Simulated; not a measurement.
# TiGa4Se: what a guessed cell relaxes into, part 3 of 3

The task: take a trial cell of TiGa4Se to zero force and stress.

DFT PBE, scalar-relativistic, plane waves, PAW. Earlier steps stand in the parts before.

### Step 4. Full relaxation

The end of the coarse run is made exact in the group found at a tolerance of 0.06 Å and reduced to its primitive cell. The moments had died out, so spin is switched off.

input.yaml reads:

```yaml
crystal:
  lattice:
    - [0.0, 3.7633176014, 3.7633176014]
    - [3.7633176014, 0.0, 3.7633176014]
    - [3.7633176014, 3.7633176014, 0.0]
  atoms:
    - { symbol: Ti, position: [0.25, 0.25, 0.25] }
    - { symbol: Ga, position: [0.6234954091, 0.6234954091, 0.1295137728] }
    - { symbol: Ga, position: [0.6234954091, 0.1295137728, 0.6234954091] }
    - { symbol: Ga, position: [0.1295137728, 0.6234954091, 0.6234954091] }
    - { symbol: Ga, position: [0.6234954091, 0.6234954091, 0.6234954091] }
    - { symbol: Se, position: [0.0, 0.0, 0.0] }
basis:
  ecutwfc: 420
kpoints:
  mp_grid: { grid: [10, 10, 10] }
hamiltonian:
  xc: pbe
scf:
  occupations: { method: gaussian, width: 0.1 }
output:
  forces: true
  stress: true
  eigenvalues: true
relax:
  adjacent_minimum: "off"
  f_tol: 0.01
  max_steps: 80
  cell: { stress_tol: 0.05 }
```

Launch:

```sh
$ dft run input.yaml --threads 1 --pin off --max-ram 2560MiB --backend cpu --events-out ev --progress --plain --runs-dir out
```

Log:

```text
Warning: RAYON_NUM_THREADS=1 ignored (pool sized by the plan → 1); use --threads N
Engine: dft, aarch64-unknown-linux-gnu
Pseudopotentials: kind: paw
Pseudopotential: Ti, paw, valence charge 12, recommended cutoff 420 eV (normal), Ti.paw
Pseudopotential: Ga, paw, valence charge 13, recommended cutoff 420 eV (normal), Ga.paw
Pseudopotential: Se, paw, valence charge 16, recommended cutoff 420 eV (normal), Se.paw
Functional definition: PBE
  parameter kappa = 0.804
  parameter beta = 0.06672455060314922
  exchange = pbe_x(kappa = kappa, mu = beta*pi^2/3)
  correlation = pbe_c(beta = beta)
Crystal: 6 atoms, lattice volume = 106.596 Å³
Basis set: ecut = 420 eV, 2085 PW (Γ), exchange–correlation on 72×72×72 points (8 copies of the dense FFT grid, shifted against one another)
Bands: 48, of which v1, the nominal top of the filled ones, is band 40 counted from 1 (39 counted from 0)
Symmetry: 24 space group operations
Space group: F-43m (ITA 216), of the structure as read, at distance tolerance 4.7e-5 Å
k-points: 47 of 1000 (time reversal used)
Non-local potential: Ti, projectors of the file, l = 0: 3, l = 1: 2, l = 2: 3, l = 3: 1
Non-local potential: Ga, projectors of the file, l = 0: 2, l = 1: 2, l = 2: 3, l = 3: 1
Non-local potential: Se, projectors of the file, l = 0: 2, l = 1: 2, l = 2: 3, l = 3: 1
PAW form: soft (Blöchl's): semilocal exchange-correlation on the pseudo side does not see the compensation charge
PAW one-centre angular grid: Ti, 590 points (default); XC on 64 Gauss nodes
PAW one-centre angular grid: Ga, 590 points (default); XC on 64 Gauss nodes
PAW one-centre angular grid: Se, 590 points (default); XC on 64 Gauss nodes
Initial density: superposition of atomic densities (neutral atoms: chi_scale 0, normalization atom), corrected by the library's trained network
Initial wavefunctions: pseudopotential atomic-orbital guess
Functional: x = pbe(κ = 0.804, μ = 0.2195149727645171), c = pbe(β = 0.06672455060314922)
SCF iter   1: F=—  HF=-23100.771102 eV  |F-HF|=—  |Δ(HF+E_count)|=         —  Δρ=7.39e-3  dr2=1.02e-1  ethr=1.77e-3  ⟨swp⟩=5.8  Hψ=8951  notcnv=0
preconditioner: auto → Kerker (q_TF=auto, 2.601 Å⁻¹)  [metal: Δε(μ)=0.047 eV  Ē_g=13.300 eV  σ=0.100 eV  W_gap=0.26  n_scr=26 (ndim 8)  ℏωp=28.3 eV  f_vac=0.000  D(μ)=2.90/eV (n_scr^D=14)]
SCF iter   2: F=—  HF=-23100.760899 eV  |F-HF|=—  |Δ(HF+E_count)|=   1.02e-2  Δρ=4.09e-3  dr2=3.46e-2  ethr=1.28e-4  ⟨swp⟩=1.0  Hψ=2632  notcnv=0
SCF iter   3: F=—  HF=-23100.755488 eV  |F-HF|=—  |Δ(HF+E_count)|=   5.41e-3  Δρ=9.82e-4  dr2=1.51e-3  ethr=4.33e-5  ⟨swp⟩=2.1  Hψ=2608  notcnv=0
SCF iter   4: F=—  HF=-23100.754825 eV  |F-HF|=—  |Δ(HF+E_count)|=   6.62e-4  Δρ=5.90e-4  dr2=5.47e-4  ethr=1.89e-6  ⟨swp⟩=2.0  Hψ=3621  notcnv=0
SCF iter   5: F=—  HF=-23100.754740 eV  |F-HF|=—  |Δ(HF+E_count)|=   8.52e-5  Δρ=1.67e-4  dr2=4.60e-5  ethr=6.83e-7  ⟨swp⟩=2.4  Hψ=3644  notcnv=0
SCF iter   6: F=—  HF=-23100.754737 eV  |F-HF|=—  |Δ(HF+E_count)|=   2.78e-6  Δρ=4.54e-5  dr2=2.61e-6  ethr=5.75e-8  ⟨swp⟩=2.1  Hψ=3996  notcnv=0  defer=1
SCF iter   7: F=—  HF=-23100.754737 eV  |F-HF|=—  |Δ(HF+E_count)|=   1.21e-7  Δρ=1.58e-5  dr2=2.85e-7  ethr=3.26e-9  ⟨swp⟩=2.0  Hψ=4003  notcnv=0  defer=1
SCF iter   8: F=-23100.754737 eV  HF=-23100.754737 eV  |F-HF|=8.62e-9  |Δ(HF+E_count)|=   1.38e-7  Δρ=4.34e-6  dr2=2.22e-8  ethr=1.25e-10  ⟨swp⟩=9.4  Hψ=9462  notcnv=0
SCF 1 converged in 8 iterations: F = -23100.754737 eV  dr2 = 2.22e-8
relax step   1: F+E_penalty+E_count = -23100.75473701 eV  Δ(F+E_penalty+E_count) = +0.000e0 eV  max|allowed force component| = 5.532e-2 eV/Å  Δτ_max = 0.0000 Å  P = -0.141 GPa  Ω = 106.596 Å³  (8 SCF iters, dr2 threshold 1.00e-7 eV, accepted)
Crystal: 6 atoms, lattice volume = 106.316 Å³
Initial density: handed on by an earlier stage of this run
Initial wavefunctions: those handed on with the density
iter 1 solved again at ethr=6.54e-7 eV; its pass at ethr=3.10e-3 eV (dr2=5.23e-4 eV) is discarded
SCF iter   1: F=—  HF=-23100.755850 eV  |F-HF|=—  |Δ(HF+E_count)|=         —  Δρ=5.94e-4  dr2=5.09e-4  ethr=6.54e-7  ⟨swp⟩=2.1  Hψ=8974  notcnv=0
preconditioner: auto → Kerker (q_TF=auto, 2.602 Å⁻¹)  [metal: Δε(μ)=0.037 eV  Ē_g=13.211 eV  σ=0.100 eV  W_gap=0.21  n_scr=26 (ndim 8)  ℏωp=28.4 eV  f_vac=0.000  D(μ)=2.91/eV (n_scr^D=14)]
SCF iter   2: F=—  HF=-23100.755786 eV  |F-HF|=—  |Δ(HF+E_count)|=   6.43e-5  Δρ=3.27e-4  dr2=1.93e-4  ethr=6.36e-7  ⟨swp⟩=1.0  Hψ=2256  notcnv=0
SCF iter   3: F=—  HF=-23100.755748 eV  |F-HF|=—  |Δ(HF+E_count)|=   3.79e-5  Δρ=5.74e-5  dr2=5.12e-6  ethr=2.41e-7  ⟨swp⟩=2.9  Hψ=3836  notcnv=0
SCF iter   4: F=—  HF=-23100.755747 eV  |F-HF|=—  |Δ(HF+E_count)|=   1.24e-6  Δρ=2.39e-5  dr2=5.17e-7  ethr=6.40e-9  ⟨swp⟩=2.0  Hψ=4081  notcnv=0
iter 5 did not close the SCF: its close was put off for the readings that it lacked (scf_convergence_deferred on its scf_iter line)
SCF iter   5: F=-23100.755746 eV  HF=-23100.755746 eV  |F-HF|=4.69e-8  |Δ(HF+E_count)|=   4.53e-7  Δρ=6.93e-6  dr2=6.34e-8  ethr=6.46e-10  ⟨swp⟩=2.0  Hψ=4098  notcnv=0
SCF iter   6: F=-23100.755746 eV  HF=-23100.755746 eV  |F-HF|=3.62e-8  |Δ(HF+E_count)|=  2.18e-11  Δρ=4.18e-6  dr2=2.34e-8  ethr=7.93e-11  ⟨swp⟩=2.4  Hψ=8318  notcnv=0
SCF 2 converged in 6 iterations: F = -23100.755746 eV  dr2 = 2.34e-8
relax step   2: F+E_penalty+E_count = -23100.75574615 eV  Δ(F+E_penalty+E_count) = -1.009e-3 eV  max|allowed force component| = 1.473e-3 eV/Å  Δτ_max = 0.0045 Å  P = +0.037 GPa  Ω = 106.316 Å³  energy of the carried Pulay correction = +7.160e-5 eV  (6 SCF iters, dr2 threshold 1.91e-7 eV, accepted)
Initial wavefunctions: pseudopotential atomic-orbital guess (no wavefunctions were taken with the density)
iter 1 solved again at ethr=1.18e-8 eV; its pass at ethr=3.10e-3 eV (dr2=9.44e-6 eV) is discarded
SCF iter   1: F=—  HF=-23100.755675 eV  |F-HF|=—  |Δ(HF+E_count)|=         —  Δρ=3.52e-6  dr2=1.78e-8  ethr=1.18e-8  ⟨swp⟩=2.9  Hψ=14112  notcnv=0
preconditioner: auto → Kerker (q_TF=auto, 2.602 Å⁻¹)  [metal: Δε(μ)=0.036 eV  Ē_g=13.212 eV  σ=0.100 eV  W_gap=0.20  n_scr=26 (ndim 8)  ℏωp=28.4 eV  f_vac=0.000  D(μ)=2.92/eV (n_scr^D=14)]
SCF iter   2: F=—  HF=-23100.755676 eV  |F-HF|=—  |Δ(HF+E_count)|=   1.32e-6  Δρ=4.50e-6  dr2=1.27e-8  ethr=2.23e-11  ⟨swp⟩=2.0  Hψ=4123  notcnv=0
SCF iter   3: F=—  HF=-23100.755676 eV  |F-HF|=—  |Δ(HF+E_count)|=  3.35e-10  Δρ=2.26e-6  dr2=4.30e-9  ethr=1.58e-11  ⟨swp⟩=2.0  Hψ=3196  notcnv=0
SCF iter   4: F=—  HF=-23100.755676 eV  |F-HF|=—  |Δ(HF+E_count)|=  2.04e-10  Δρ=3.72e-7  dr2=2.21e-10  ethr=5.38e-12  ⟨swp⟩=2.0  Hψ=2704  notcnv=0
iter 5 did not close the SCF: its close was put off for the readings that it lacked (scf_convergence_deferred on its scf_iter line)
SCF iter   5: F=-23100.755676 eV  HF=-23100.755676 eV  |F-HF|=4.73e-11  |Δ(HF+E_count)|=  5.46e-11  Δρ=1.64e-7  dr2=3.75e-11  ethr=1.00e-12  ⟨swp⟩=2.0  Hψ=2491  notcnv=0
SCF iter   6: F=-23100.755676 eV  HF=-23100.755676 eV  |F-HF|=3.64e-12  |Δ(HF+E_count)|=  1.82e-11  Δρ=4.28e-8  dr2=3.67e-12  ethr=1.00e-12  ⟨swp⟩=3.8  Hψ=7952  notcnv=0
SCF 3 converged in 6 iterations: F = -23100.755676 eV  dr2 = 3.67e-12
relax step   3: F+E_penalty+E_count = -23100.75567611 eV  Δ(F+E_penalty+E_count) = +7.004e-5 eV  max|allowed force component| = 1.479e-3 eV/Å  Δτ_max = 0.0000 Å  P = +0.038 GPa  Ω = 106.316 Å³  stress off target by 3.76e-2 GPa  SCF on the basis re-selected at this cell (its energy is not comparable with the rows above)  (6 SCF iters)
basis re-selected at this cell: Δ(F+E_penalty+E_count) = +7.004e-5 eV, ΔP = +0.000 GPa vs the last step (what re-selecting the basis moved, of the pressure what is left beyond the Pulay correction that the steps carried, after the strain that the cell walked since its last selection, with what the two solves' SCF thresholds leave and, on support functions, any second-order correction that the steps lacked; it is no measure of the basis error at this ecutwfc). This SCF's stress stands 3.76e-2 GPa from its target on what of the cell is left free (relax.cell.stress_tol is 5.00e-2 GPa) and its largest allowed force component is 1.48e-3 eV/Å (relax.f_tol is 1.00e-2 eV/Å): within both
SCF converged after 6 iterations
Free energy (F): -23100.755676 eV
Harris-Foulkes:  -23100.755676 eV  (|F-HF|=3.64e-12)
Internal energy: -23100.741086 eV  (E = F + TS)
E sigma→0 (E₀):  -23100.748381 eV
Entropy (-TS):   -0.014591 eV (-2.432 meV/atom)
Fermi energy:    11.394824 eV
--- Per-component energies (eV) ---
  E_band       = -577.606107
  E_kinetic    = 850.104200
  E_local      = -9898.425326  (includes V_loc(G=0)·N_el)
  E_nonlocal   = 1107.215796
  E_hartree    = 4700.149955
  E_xc         = -479.560655
  E_vxc        = -453.698243  (∫ρ·V_xc dr)
  E_paw        = -10906.108689  (= ΣΔE_a)
  E_vpaw       = -1583.101476  (= ΣTr[D̂ρ^β])
  E_aug_tail   = -0.000869  (compensation charges beyond the density's cutoff)
  E_ewald      = -8474.115497
  E_smearing   = -0.014591  (= −TS)
  E_closure    = -0.000000  (closes the sum)
  Σ components = -23100.755676   (vs F -23100.755676, Δ=0.00e0)
--- Forces (eV/Å), atoms counted from 1 ---
  atom   1  Ti     0.00000000     0.00000000     0.00000000
  atom   2  Ga     0.00147935     0.00147935    -0.00147935
  atom   3  Ga     0.00147935    -0.00147935     0.00147935
  atom   4  Ga    -0.00147935     0.00147935     0.00147935
  atom   5  Ga    -0.00147935    -0.00147935    -0.00147935
  atom   6  Se     0.00000000     0.00000000     0.00000000
  max |Σ_I F_I| component: 1.97e-16 eV/Å
--- Stress (GPa, compression-positive) ---
        0.037580      -0.000000      -0.000000
        0.000000       0.037580       0.000000
       -0.000000       0.000000       0.037580
  P = ⅓ Tr σ = 0.0376 GPa (0.376 kbar)
--- Band table (eV; the first three rows and the last of 47) ---
  k-point 0: bands = ["-45.9530", "-36.6678", "-36.6678", "-36.6673", "-36.6673", "-36.6673", "-22.1952", "-22.1952", "-22.1952", "-3.9247", "-3.6798", "-3.6798", "-3.6798", "-3.6254", "-3.6254", "-3.4396", "-3.4396", "-3.4396", "-3.2424", "-3.2424", "-3.2424", "-3.2246", "-3.2246", "-3.2036", "-3.2036", "-3.2036", "-3.0329", "-3.0329", "-3.0329", "-2.3180", "2.2757", "7.0080", "7.0080", "7.0080", "7.1777", "8.7106", "8.7106", "8.7106", "10.0127", "10.0127", "10.9432", "10.9432", "10.9432", "13.2073", "13.2073", "13.2073", "14.2473", "14.3959"]
  k-point 1: bands = ["-45.9530", "-36.6678", "-36.6678", "-36.6673", "-36.6673", "-36.6673", "-22.1953", "-22.1952", "-22.1952", "-3.9125", "-3.6773", "-3.6713", "-3.6713", "-3.6192", "-3.6192", "-3.4427", "-3.4353", "-3.4353", "-3.2460", "-3.2460", "-3.2426", "-3.2271", "-3.2271", "-3.2173", "-3.2043", "-3.2043", "-3.0470", "-3.0470", "-3.0329", "-2.2763", "2.2240", "6.4650", "6.9651", "6.9651", "7.2230", "8.6463", "8.6463", "9.4402", "10.0386", "10.0386", "10.7234", "11.1304", "11.1304", "13.2183", "13.2183", "13.2825", "14.4888", "14.4888"]
  k-point 2: bands = ["-45.9530", "-36.6678", "-36.6678", "-36.6673", "-36.6673", "-36.6673", "-22.1955", "-22.1952", "-22.1952", "-3.8791", "-3.6686", "-3.6537", "-3.6537", "-3.5950", "-3.5950", "-3.4504", "-3.4223", "-3.4223", "-3.2602", "-3.2602", "-3.2568", "-3.2430", "-3.2309", "-3.2309", "-3.2066", "-3.2066", "-3.0865", "-3.0865", "-3.0329", "-2.1612", "2.0862", "5.6073", "6.8696", "6.8696", "7.4552", "8.4492", "8.4492", "10.1093", "10.2302", "10.2302", "11.0184", "11.5239", "11.5239", "13.2491", "13.2491", "13.3247", "14.7747", "14.7747"]
  k-point 46: bands = ["-45.9530", "-36.6678", "-36.6678", "-36.6673", "-36.6673", "-36.6673", "-22.1958", "-22.1956", "-22.1955", "-3.6371", "-3.6187", "-3.5891", "-3.5800", "-3.4818", "-3.4514", "-3.4505", "-3.4197", "-3.3665", "-3.3631", "-3.3482", "-3.3325", "-3.3040", "-3.2920", "-3.2453", "-3.2443", "-3.2249", "-3.2158", "-3.1727", "-3.1717", "-1.6528", "2.6210", "2.6707", "4.9264", "6.7466", "8.0268", "8.7089", "10.2294", "10.8809", "11.2853", "11.3704", "11.7803", "12.4442", "12.9630", "13.2169", "13.4624", "13.8046", "15.4000", "15.7904"]
--- Relaxed structure (2 steps of the walk, 2 accepted, 1 SCFs on fresh bases) ---
  F+E_penalty+E_count = -23100.75567611 eV   max|allowed force component| = 1.479e-3 eV/Å   (the final SCF, on the basis selected at the relaxed cell)
  cell:  # Å, volume = 106.3156 Å³
    - [-2.5476860164477955e-34, 3.760010519658606, 3.760010519658606]
    - [3.760010519658606, 2.3948248554609272e-33, 3.760010519658606]
    - [3.760010519658606, 3.760010519658606, 3.057223219737354e-33]
  atoms:
    - { symbol: Ti, position: [0.24999999999999997, 0.24999999999999997, 0.24999999999999997] }
    - { symbol: Ga, position: [0.6238423765981893, 0.6238423765981893, 0.12847287020543185] }
    - { symbol: Ga, position: [0.6238423765981893, 0.12847287020543185, 0.6238423765981893] }
    - { symbol: Ga, position: [0.12847287020543185, 0.6238423765981893, 0.6238423765981893] }
    - { symbol: Ga, position: [0.6238423765981893, 0.6238423765981893, 0.6238423765981893] }
    - { symbol: Se, position: [1.1468790681910771e-18, 1.1468790681910763e-18, 1.1660855642905495e-18] }
```

Wall time 2.3 min (1 thread of Arm Neoverse N1, shared host); peak memory 0.48 GiB.

Step by step:

```
step  energy from step 1 (eV/cell)  largest force component (eV/Å)  pressure (GPa)  volume (Å³)
   1                        0.0000                          0.0553           -0.14       106.60
   2                       -0.0010                          0.0015            0.04       106.32
   3                       -0.0009                          0.0015            0.04       106.32
```

Step 1 is the start. Step 3 repeats the geometry before it on a plane-wave basis chosen anew for that cell, so its energy need not be comparable with the rows above.

Lengths and angles in the start's conventional setting:

|  | before | after | change |
| --- | --- | --- | --- |
| a (Å) | 7.527 | 7.520 | -0.1 % |
| b (Å) | 7.527 | 7.520 | -0.1 % |
| c (Å) | 7.527 | 7.520 | -0.1 % |
| volume (Å³/atom) | 17.77 | 17.72 | -0.3 % |
| shortest distance (Å) | 2.629 | 2.634 | +0.2 % |
| space group (0.01 Å) | F-43m | F-43m | same |

The run keeps the 24 symmetry operations of the start, so it could not have lowered the symmetry.

### Step 5. Changing settings: mixing.algorithm msr1, mixing.beta 0.3, mixing.ndim 16, lower_state_search light

input.yaml reads:

```yaml
crystal:
  lattice:
    - [0.0, 3.7600105197, 3.7600105197]
    - [3.7600105197, 0.0, 3.7600105197]
    - [3.7600105197, 3.7600105197, 0.0]
  atoms:
    - { symbol: Ti, position: [0.25, 0.25, 0.25] }
    - { symbol: Ga, position: [0.6238423766, 0.6238423766, 0.1284728702] }
    - { symbol: Ga, position: [0.6238423766, 0.1284728702, 0.6238423766] }
    - { symbol: Ga, position: [0.1284728702, 0.6238423766, 0.6238423766] }
    - { symbol: Ga, position: [0.6238423766, 0.6238423766, 0.6238423766] }
    - { symbol: Se, position: [0.0, 0.0, 0.0] }
basis:
  ecutwfc: 420
kpoints:
  mp_grid: { grid: [10, 10, 10] }
hamiltonian:
  xc: pbe
scf:
  occupations: { method: gaussian, width: 0.1 }
  mixing: { algorithm: msr1, beta: 0.3, ndim: 16 }
  lower_state_search: light
output:
  forces: true
  eigenvalues: true
  stress: true
```

Launch:

```sh
$ dft run input.yaml --threads 1 --pin off --max-ram 2560MiB --backend cpu --events-out ev --progress --plain --runs-dir out
```

Log, shortened:

```text
Warning: RAYON_NUM_THREADS=1 ignored (pool sized by the plan → 1); use --threads N
[...]
[... 5 set-up lines as earlier in the session ...]
[...]
Crystal: 6 atoms, lattice volume = 106.316 Å³
[...]
  atom   3  Ga     0.00148127    -0.00148127     0.00148127
  atom   4  Ga    -0.00148127     0.00148127     0.00148127
  atom   5  Ga    -0.00148127    -0.00148127    -0.00148127
  atom   6  Se    -0.00000000     0.00000000     0.00000000
[...]
--- Stress (GPa, compression-positive) ---
        0.037498      -0.000000      -0.000000
        0.000000       0.037498       0.000000
       -0.000000       0.000000       0.037498
  P = ⅓ Tr σ = 0.0375 GPa (0.375 kbar)
--- Band table (eV; the first three rows and the last of 47) ---
[...]
```

Wall time 44 s (1 thread of Arm Neoverse N1, shared host); peak memory 0.46 GiB.

```csv
run,ending,energy change,pressure (GPa),gap (eV),force (eV/Å),cycles,time
step 4,converged,0,0.0,0.00,0.00,-,2.3 min
variant,converged,0.0 meV/atom,0.0,0.00,0.00,9,44 s
```

The changed input (mixing and search for lower states) leaves the energy the same to the digits printed.

### Step 6. What came out

What follows sums up all 3 parts. Changes of volume or cell count from the first structure of part 1.

| quantity | value |
| --- | --- |
| symmetry at the end (tolerance 0.05 Å) | space group F-43m (No. 216) |
| conventional cell | a = 7.520 Å, b = 7.520 Å, c = 7.520 Å, α = 90.00°, β = 90.00°, γ = 90.00° |
| volume | 17.72 Å³/atom |
| energy over the elements | +0.01 eV/atom |
| gap on the mesh | none (metal) |

**Reading.** The space group F-43m (No. 216) is kept, and the volume per atom shrinks by 8.2 % from the first guess. The formation energy of this structure is too near zero to say whether it is bound against the elements. No finished test with a distortion of lower symmetry is shown, so the end may be a saddle point. Other magnetic orders were not searched.
